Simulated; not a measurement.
# BP: the cost of one run

Program: an electronic-structure code. Level of theory: DFT PBEsol, scalar-relativistic, plane waves, PAW. These are calculated values, not measurements.

## (1) The starting structure

Symmetry: F-43m, No. 216, cubic system. Conventional cell: a = 4.520 Å, b = 4.520 Å, c = 4.520 Å, α = 90.00°, β = 90.00°, γ = 90.00°. B (site symmetry -43m) is surrounded by 4 P at 1.96 Å. P (site symmetry -43m) is surrounded by 4 B at 1.96 Å.

Coordinates:

```cif
data_structure
_symmetry_space_group_name_H-M 'F-43m'
_symmetry_Int_Tables_number 216
_cell_length_a 4.5202
_cell_length_b 4.5202
_cell_length_c 4.5202
_cell_angle_alpha 90.000
_cell_angle_beta 90.000
_cell_angle_gamma 90.000
_cell_volume 92.36
loop_
_atom_site_label
_atom_site_type_symbol
_atom_site_symmetry_multiplicity
_atom_site_Wyckoff_symbol
_atom_site_fract_x
_atom_site_fract_y
_atom_site_fract_z
_atom_site_occupancy
B1 B 4 a 0.00000 0.00000 0.00000 1
P1 P 4 d 0.25000 0.25000 0.75000 1
```

It is the result of an earlier relaxation at this level (volume 11.54 Å³/atom; gap on the mesh: 1.12 eV).

## (2) The cell under 5 GPa

At a set pressure the run lowers the enthalpy E + PV, so the energy alone may rise along the way.

File input.yaml:

```yaml
crystal:
  lattice:
    - [0.0, 2.2600863151, 2.2600863151]
    - [2.2600863151, 0.0, 2.2600863151]
    - [2.2600863151, 2.2600863151, 0.0]
  atoms:
    - { symbol: B, position: [0.0, 0.0, 0.0] }
    - { symbol: P, position: [0.25, 0.25, 0.25] }
basis:
  ecutwfc: 420
kpoints:
  mp_grid: { grid: [10, 10, 10] }
hamiltonian:
  xc: pbesol
scf:
  occupations: { method: fixed }
output:
  forces: true
  stress: true
  eigenvalues: true
  write_density: true
  write_potential: true
  elf: true
  volumetric_format: npy
relax:
  adjacent_minimum: "off"
  f_tol: 0.001
  max_steps: 60
  cell: { stress_tol: 0.02, p_target: 5.0 }
```

Started as:

```bash
dft run input.yaml --threads 1 --pin off --max-ram 2560MiB --backend cpu --events-out ev --progress --plain --runs-dir out
```

Q: Estimate wall time and peak memory on 1 thread of Intel Xeon Platinum 8559C (Emerald Rapids), shared host.

About 6.9 s, with a peak of 0.34 GiB.
